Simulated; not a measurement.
**C₂H₅GaO: a spread of methods and bases**

How do the results and run time of C₂H₅GaO respond when the settings are drawn wide?

Computed with an electronic-structure code, Gaussian basis. Level: the settings change from run to run.

## Step 1: The relaxed structure

The structure was relaxed beforehand with PBE0-D4 in a triple-zeta def2 set.

SMILES `[CH2]1O[CH2][GaH]1`, 9 atoms, charge 0, spin multiplicity 1.

Atoms are counted from 1 here; the program's logs count them from 0.

Bond lengths: C1–O2 1.431 Å, C1–Ga4 1.999 Å, C1–H5 1.097 Å, C1–H6 1.097 Å, O2–C3 1.431 Å, C3–Ga4 1.999 Å, C3–H7 1.097 Å, C3–H8 1.097 Å, Ga4–H9 1.564 Å. Angles: O2–C1–Ga4 90.1°, O2–C1–H5 110.9°, O2–C1–H6 110.9°, Ga4–C1–H5 117.8°, Ga4–C1–H6 117.9°, H5–C1–H6 107.9°, C1–O2–C3 108.7°, O2–C3–Ga4 90.1°, O2–C3–H7 110.9°, O2–C3–H8 110.9°, Ga4–C3–H7 117.9°, Ga4–C3–H8 117.8°, H7–C3–H8 107.9°, C1–Ga4–C3 71.1°, C1–Ga4–H9 144.4°, C3–Ga4–H9 144.4°.

## Step 2: B3LYP5/def2-mTZVP

This run has charge +1, multiplicity 2, a grid of angular degree 47.

Contents of in.yaml:

```yaml
crystal:
  periodic: [false, false, false]
  atoms:
    - {symbol: C, position_ang: [-0.265099, 0.981516, -0.668396]}
    - {symbol: O, position_ang: [0.827513, 0.076711, -0.854765]}
    - {symbol: C, position_ang: [0.762153, -0.935843, 0.154009]}
    - {symbol: Ga, position_ang: [-0.878051, -0.079875, 0.910541]}
    - {symbol: H, position_ang: [-0.911593, 1.001532, -1.553915]}
    - {symbol: H, position_ang: [0.097556, 2.001198, -0.492201]}
    - {symbol: H, position_ang: [1.670988, -0.935602, 0.767472]}
    - {symbol: H, position_ang: [0.659205, -1.930368, -0.296351]}
    - {symbol: H, position_ang: [-1.962682, -0.179277, 2.033607]}
basis:
  gaussian: {orbitals: def2-mTZVP, final_grid: {core_spheres: 20, valence_spheres: 16, degree: 47}}
total_charge: 1
magnetization: {spin_polarized: true, initial_magnetization: 1}
hamiltonian: {xc: {name: B3LYP5}}
```

On the command line:

```bash
> dft run in.yaml --threads 2 --pin off --events-out ev --progress --plain --max-ram 4352MiB
```

Standard output:

```text
Functional definition: B3LYP5
  name "B3LYP5"
  cite "Stephens, Devlin, Chabalowski & Frisch, J. Phys. Chem. 98, 11623 (1994) doi:10.1021/j100096a001"
  cite "Becke, Phys. Rev. A 38, 3098 (1988) doi:10.1103/PhysRevA.38.3098"
  cite "Lee, Yang & Parr, Phys. Rev. B 37, 785 (1988) doi:10.1103/PhysRevB.37.785"
  cite "Vosko, Wilk & Nusair, Can. J. Phys. 58, 1200 (1980) doi:10.1139/p80-159"
  parameter a0 = 0.2
  parameter ax = 0.72
  parameter ac = 0.81
  exchange = (1 - a0 - ax)*slater_x + ax*b88_x + a0*exact_x
  correlation = (1 - ac)*vwn5_c + ac*lyp_c
1076 factors; integrals over basis functions are off by at most 1.0e-3 eV
mean field evaluation 1: about -56538.2442 eV, gradient 7.4e1 eV
mean field evaluation 2: about -56173.1110 eV, gradient 2.0e2 eV
mean field evaluation 4: about -56557.2349 eV, gradient 4.8e1 eV
mean field evaluation 8: about -56566.1983 eV, gradient 7.3e-1 eV
mean field evaluation 16: about -56566.2120 eV, gradient 1.7e-2 eV
mean field evaluation 32: about -56566.2586 eV, gradient 7.3e-2 eV
mean field evaluation 64: about -56566.2614 eV, gradient 1.1e-2 eV
mean field -56566.26144188 eV, -2078.7717659998 hartree, gradient 9.4e-6 eV, S^2 0.754891; 5 other end points of the search recorded, 0 dependent functions left out
reference -56566.26168455 eV, -2078.7717749178 hartree; 28, 27 occupied and 85, 86 virtual orbitals, 1076 factors
Total energy: -56566.26168455 eV, -2078.7717749178 hartree
```

Wall time 14 s (2 threads of Intel Xeon 6975P-C, shared host); peak memory 0.4 GiB.

⟨S²⟩ 0.755.

## Step 3: r2SCAN50/aug-pcseg-2

Set apart from the defaults: multiplicity 3.

Changes to in.yaml since step 2:

```diff
@@ -13,5 +13,5 @@
 basis:
-  gaussian: {orbitals: def2-mTZVP, final_grid: {core_spheres: 20, valence_spheres: 16, degree: 47}}
-total_charge: 1
-magnetization: {spin_polarized: true, initial_magnetization: 1}
-hamiltonian: {xc: {name: B3LYP5}}
+  gaussian: {orbitals: aug-pcseg-2}
+magnetization: {spin_polarized: true, initial_magnetization: 2}
+hamiltonian: {xc: {name: r2SCAN50}}
+output: {forces: true}
```

The command is unchanged.

Standard output, cut to the lines that bear on the results:

```text
Functional definition: r2SCAN50
  name "r2SCAN50"
  cite "Bursch, Neugebauer, Ehlert & Grimme, J. Chem. Phys. 156, 134105 (2022) doi:10.1063/5.0086040"
  cite "Furness, Kaplan, Ning, Perdew & Sun, J. Phys. Chem. Lett. 11, 8208 (2020) doi:10.1021/acs.jpclett.0c02405"
  cite "Furness, Kaplan, Ning, Perdew & Sun, J. Phys. Chem. Lett. 11, 9248 (2020) doi:10.1021/acs.jpclett.0c03077"
  parent r2scan
[...]
1483 factors; their error is unknown
[...]
mean field -56571.81353358 eV, -2078.9758016066 hartree, gradient 9.5e-6 eV, S^2 2.029361; 2 other end points of the search recorded, 0 dependent functions left out
[...]
reference -56571.81355396 eV, -2078.9758023557 hartree; 29, 27 occupied and 283, 285 virtual orbitals, 1483 factors
Total energy: -56571.81355396 eV, -2078.9758023557 hartree
Atom 0 at    -0.265099     0.981516    -0.668396 Å, force     2.226678    -0.537351    -1.622209 eV/Å
Atom 1 at     0.827513     0.076711    -0.854765 Å, force     0.436673     0.038266    -0.454442 eV/Å
Atom 2 at     0.762153    -0.935843     0.154009 Å, force     1.474978     0.869130    -2.227271 eV/Å
Atom 3 at    -0.878051    -0.079875     0.910541 Å, force    -2.811559    -0.252761     2.919268 eV/Å
Atom 4 at    -0.911593     1.001532    -1.553915 Å, force    -0.150558    -0.553099     0.657863 eV/Å
Atom 5 at     0.097556     2.001198    -0.492201 Å, force    -0.146973    -0.548367     0.666546 eV/Å
Atom 6 at     1.670988    -0.935602     0.767472 Å, force    -0.697485     0.478851     0.226262 eV/Å
Atom 7 at     0.659205    -1.930368    -0.296351 Å, force    -0.700517     0.472762     0.218024 eV/Å
Atom 8 at    -1.962682    -0.179277     2.033607 Å, force     0.368762     0.032569    -0.384041 eV/Å
Dipole moment:     0.225631     0.019685    -0.235609 e Å
```

Wall time 62 s (2 threads of Intel Xeon 6975P-C, shared host); peak memory 1.9 GiB.

Largest force 4.061 eV/Å, dipole 1.57 D, ⟨S²⟩ 2.029.

## Step 4: B3LYP/cc-pVDZ

Options: atoms shaken by 0.03 Å, D4 dispersion.

Contents of in.yaml:

```yaml
crystal:
  periodic: [false, false, false]
  atoms:
    - {symbol: C, position_ang: [-0.261897, 1.018591, -0.681010]}
    - {symbol: O, position_ang: [0.837837, 0.060886, -0.877563]}
    - {symbol: C, position_ang: [0.775919, -0.928298, 0.161420]}
    - {symbol: Ga, position_ang: [-0.843802, -0.048970, 0.960762]}
    - {symbol: H, position_ang: [-0.890699, 0.990369, -1.528075]}
    - {symbol: H, position_ang: [0.073646, 2.003225, -0.487553]}
    - {symbol: H, position_ang: [1.710635, -0.988307, 0.735371]}
    - {symbol: H, position_ang: [0.619204, -1.942800, -0.269485]}
    - {symbol: H, position_ang: [-1.955475, -0.192898, 2.078564]}
basis:
  gaussian: {orbitals: cc-pVDZ}
hamiltonian: {xc: {name: B3LYP}, dispersion: d4}
```

The command is unchanged.

Standard output, cut to the lines that bear on the results:

```text
Functional definition: B3LYP
  name "B3LYP"
  cite "Stephens, Devlin, Chabalowski & Frisch, J. Phys. Chem. 98, 11623 (1994) doi:10.1021/j100096a001"
  cite "Becke, Phys. Rev. A 38, 3098 (1988) doi:10.1103/PhysRevA.38.3098"
  cite "Lee, Yang & Parr, Phys. Rev. B 37, 785 (1988) doi:10.1103/PhysRevB.37.785"
  cite "Vosko, Wilk & Nusair, Can. J. Phys. 58, 1200 (1980) doi:10.1139/p80-159"
[...]
928 factors; integrals over basis functions are off by at most 1.2e-3 eV
[...]
mean field -56578.99664765 eV, -2079.2397761798 hartree, gradient 2.0e-5 eV, S^2 0.000000; 0 other end points of the search recorded, 0 dependent functions left out
reference -56578.99688403 eV, -2079.2397848666 hartree; 28, 28 occupied and 66, 66 virtual orbitals, 928 factors
Total energy: -56579.27148506 eV, -2079.2498762683 hartree
```

Wall time 1.1 s (2 threads of Intel Xeon 6975P-C, shared host).

## Step 5: B3LYP5/def2-TZVP

Options: multiplicity 3.

Contents of in.yaml:

```yaml
crystal:
  periodic: [false, false, false]
  atoms:
    - {symbol: C, position_ang: [-0.265099, 0.981516, -0.668396]}
    - {symbol: O, position_ang: [0.827513, 0.076711, -0.854765]}
    - {symbol: C, position_ang: [0.762153, -0.935843, 0.154009]}
    - {symbol: Ga, position_ang: [-0.878051, -0.079875, 0.910541]}
    - {symbol: H, position_ang: [-0.911593, 1.001532, -1.553915]}
    - {symbol: H, position_ang: [0.097556, 2.001198, -0.492201]}
    - {symbol: H, position_ang: [1.670988, -0.935602, 0.767472]}
    - {symbol: H, position_ang: [0.659205, -1.930368, -0.296351]}
    - {symbol: H, position_ang: [-1.962682, -0.179277, 2.033607]}
basis:
  gaussian: {orbitals: def2-TZVP}
magnetization: {spin_polarized: true, initial_magnetization: 2}
hamiltonian: {xc: {name: B3LYP5}}
output: {forces: true}
```

The command is unchanged.

Standard output, cut to the lines that bear on the results:

```text
Functional definition: B3LYP5
  name "B3LYP5"
  cite "Stephens, Devlin, Chabalowski & Frisch, J. Phys. Chem. 98, 11623 (1994) doi:10.1021/j100096a001"
  cite "Becke, Phys. Rev. A 38, 3098 (1988) doi:10.1103/PhysRevA.38.3098"
  cite "Lee, Yang & Parr, Phys. Rev. B 37, 785 (1988) doi:10.1103/PhysRevB.37.785"
  cite "Vosko, Wilk & Nusair, Can. J. Phys. 58, 1200 (1980) doi:10.1139/p80-159"
[...]
1134 factors; their error is unknown
[...]
mean field -56571.92967325 eV, -2078.9800696609 hartree, gradient 1.7e-5 eV, S^2 2.010247; 5 other end points of the search recorded, 0 dependent functions left out
[...]
reference -56571.92992235 eV, -2078.9800788152 hartree; 29, 27 occupied and 142, 144 virtual orbitals, 1134 factors
Total energy: -56571.92992235 eV, -2078.9800788152 hartree
Atom 0 at    -0.265099     0.981516    -0.668396 Å, force     1.638023    -0.083347    -1.488701 eV/Å
Atom 1 at     0.827513     0.076711    -0.854765 Å, force     1.048476     0.095981    -1.085787 eV/Å
Atom 2 at     0.762153    -0.935843     0.154009 Å, force     1.403800     0.354890    -1.677196 eV/Å
Atom 3 at    -0.878051    -0.079875     0.910541 Å, force    -2.872349    -0.259210     2.982365 eV/Å
Atom 4 at    -0.911593     1.001532    -1.553915 Å, force    -0.366594    -0.484551     0.326526 eV/Å
Atom 5 at     0.097556     2.001198    -0.492201 Å, force    -0.041141    -0.161241     0.673299 eV/Å
Atom 6 at     1.670988    -0.935602     0.767472 Å, force    -0.352975     0.420597     0.423789 eV/Å
Atom 7 at     0.659205    -1.930368    -0.296351 Å, force    -0.678579     0.097585     0.076957 eV/Å
Atom 8 at    -1.962682    -0.179277     2.033607 Å, force     0.221339     0.019297    -0.231252 eV/Å
Dipole moment:     0.223484     0.019643    -0.233268 e Å
```

Wall time 14 s (2 threads of Intel Xeon 6975P-C, shared host); peak memory 0.55 GiB.

Largest force 4.149 eV/Å, dipole 1.55 D, ⟨S²⟩ 2.010.

## Step 6: BLYP/aug-cc-pVTZ

Set apart from the defaults: D3(BJ) dispersion.

Changes to in.yaml since step 5:

```diff
@@ -13,5 +13,4 @@
 basis:
-  gaussian: {orbitals: def2-TZVP}
-magnetization: {spin_polarized: true, initial_magnetization: 2}
-hamiltonian: {xc: {name: B3LYP5}}
+  gaussian: {orbitals: aug-cc-pVTZ}
+hamiltonian: {xc: {name: BLYP}, dispersion: d3bj}
 output: {forces: true}
```

Same command.

Standard output, cut to the lines that bear on the results:

```text
Functional definition: BLYP
  name "BLYP"
  cite "Becke, Phys. Rev. A 38, 3098 (1988) doi:10.1103/PhysRevA.38.3098"
  cite "Lee, Yang & Parr, Phys. Rev. B 37, 785 (1988) doi:10.1103/PhysRevB.37.785"
[...]
1370 factors; their error is unknown
[...]
mean field -56581.61798034 eV, -2079.3361083792 hartree, gradient 1.3e-5 eV, S^2 0.000000; 0 other end points of the search recorded, 0 dependent functions left out
[...]
reference -56581.61840868 eV, -2079.3361241206 hartree; 28, 28 occupied and 284, 284 virtual orbitals, 1370 factors
Total energy: -56581.95011376 eV, -2079.3483140575 hartree
Atom 0 at    -0.265099     0.981516    -0.668396 Å, force    -0.402740     0.597297    -0.179726 eV/Å
Atom 1 at     0.827513     0.076711    -0.854765 Å, force     0.654539     0.061354    -0.675615 eV/Å
Atom 2 at     0.762153    -0.935843     0.154009 Å, force     0.245703    -0.613226     0.339570 eV/Å
Atom 3 at    -0.878051    -0.079875     0.910541 Å, force    -0.433235    -0.039807     0.448353 eV/Å
Atom 4 at    -0.911593     1.001532    -1.553915 Å, force    -0.101922     0.017947    -0.117317 eV/Å
Atom 5 at     0.097556     2.001198    -0.492201 Å, force     0.033011     0.151317     0.024325 eV/Å
Atom 6 at     1.670988    -0.935602     0.767472 Å, force     0.122713    -0.016253     0.096166 eV/Å
Atom 7 at     0.659205    -1.930368    -0.296351 Å, force    -0.012382    -0.149125    -0.045572 eV/Å
Atom 8 at    -1.962682    -0.179277     2.033607 Å, force    -0.105687    -0.009504     0.109816 eV/Å
Dipole moment:    -0.246163    -0.022714     0.254494 e Å
```

Run time: 4.9 s. Hardware: 2 threads of Intel Xeon 6975P-C, shared host; peak memory 0.49 GiB.

Largest force 0.943 eV/Å, dipole 1.70 D.

[end of part 1 of 2]
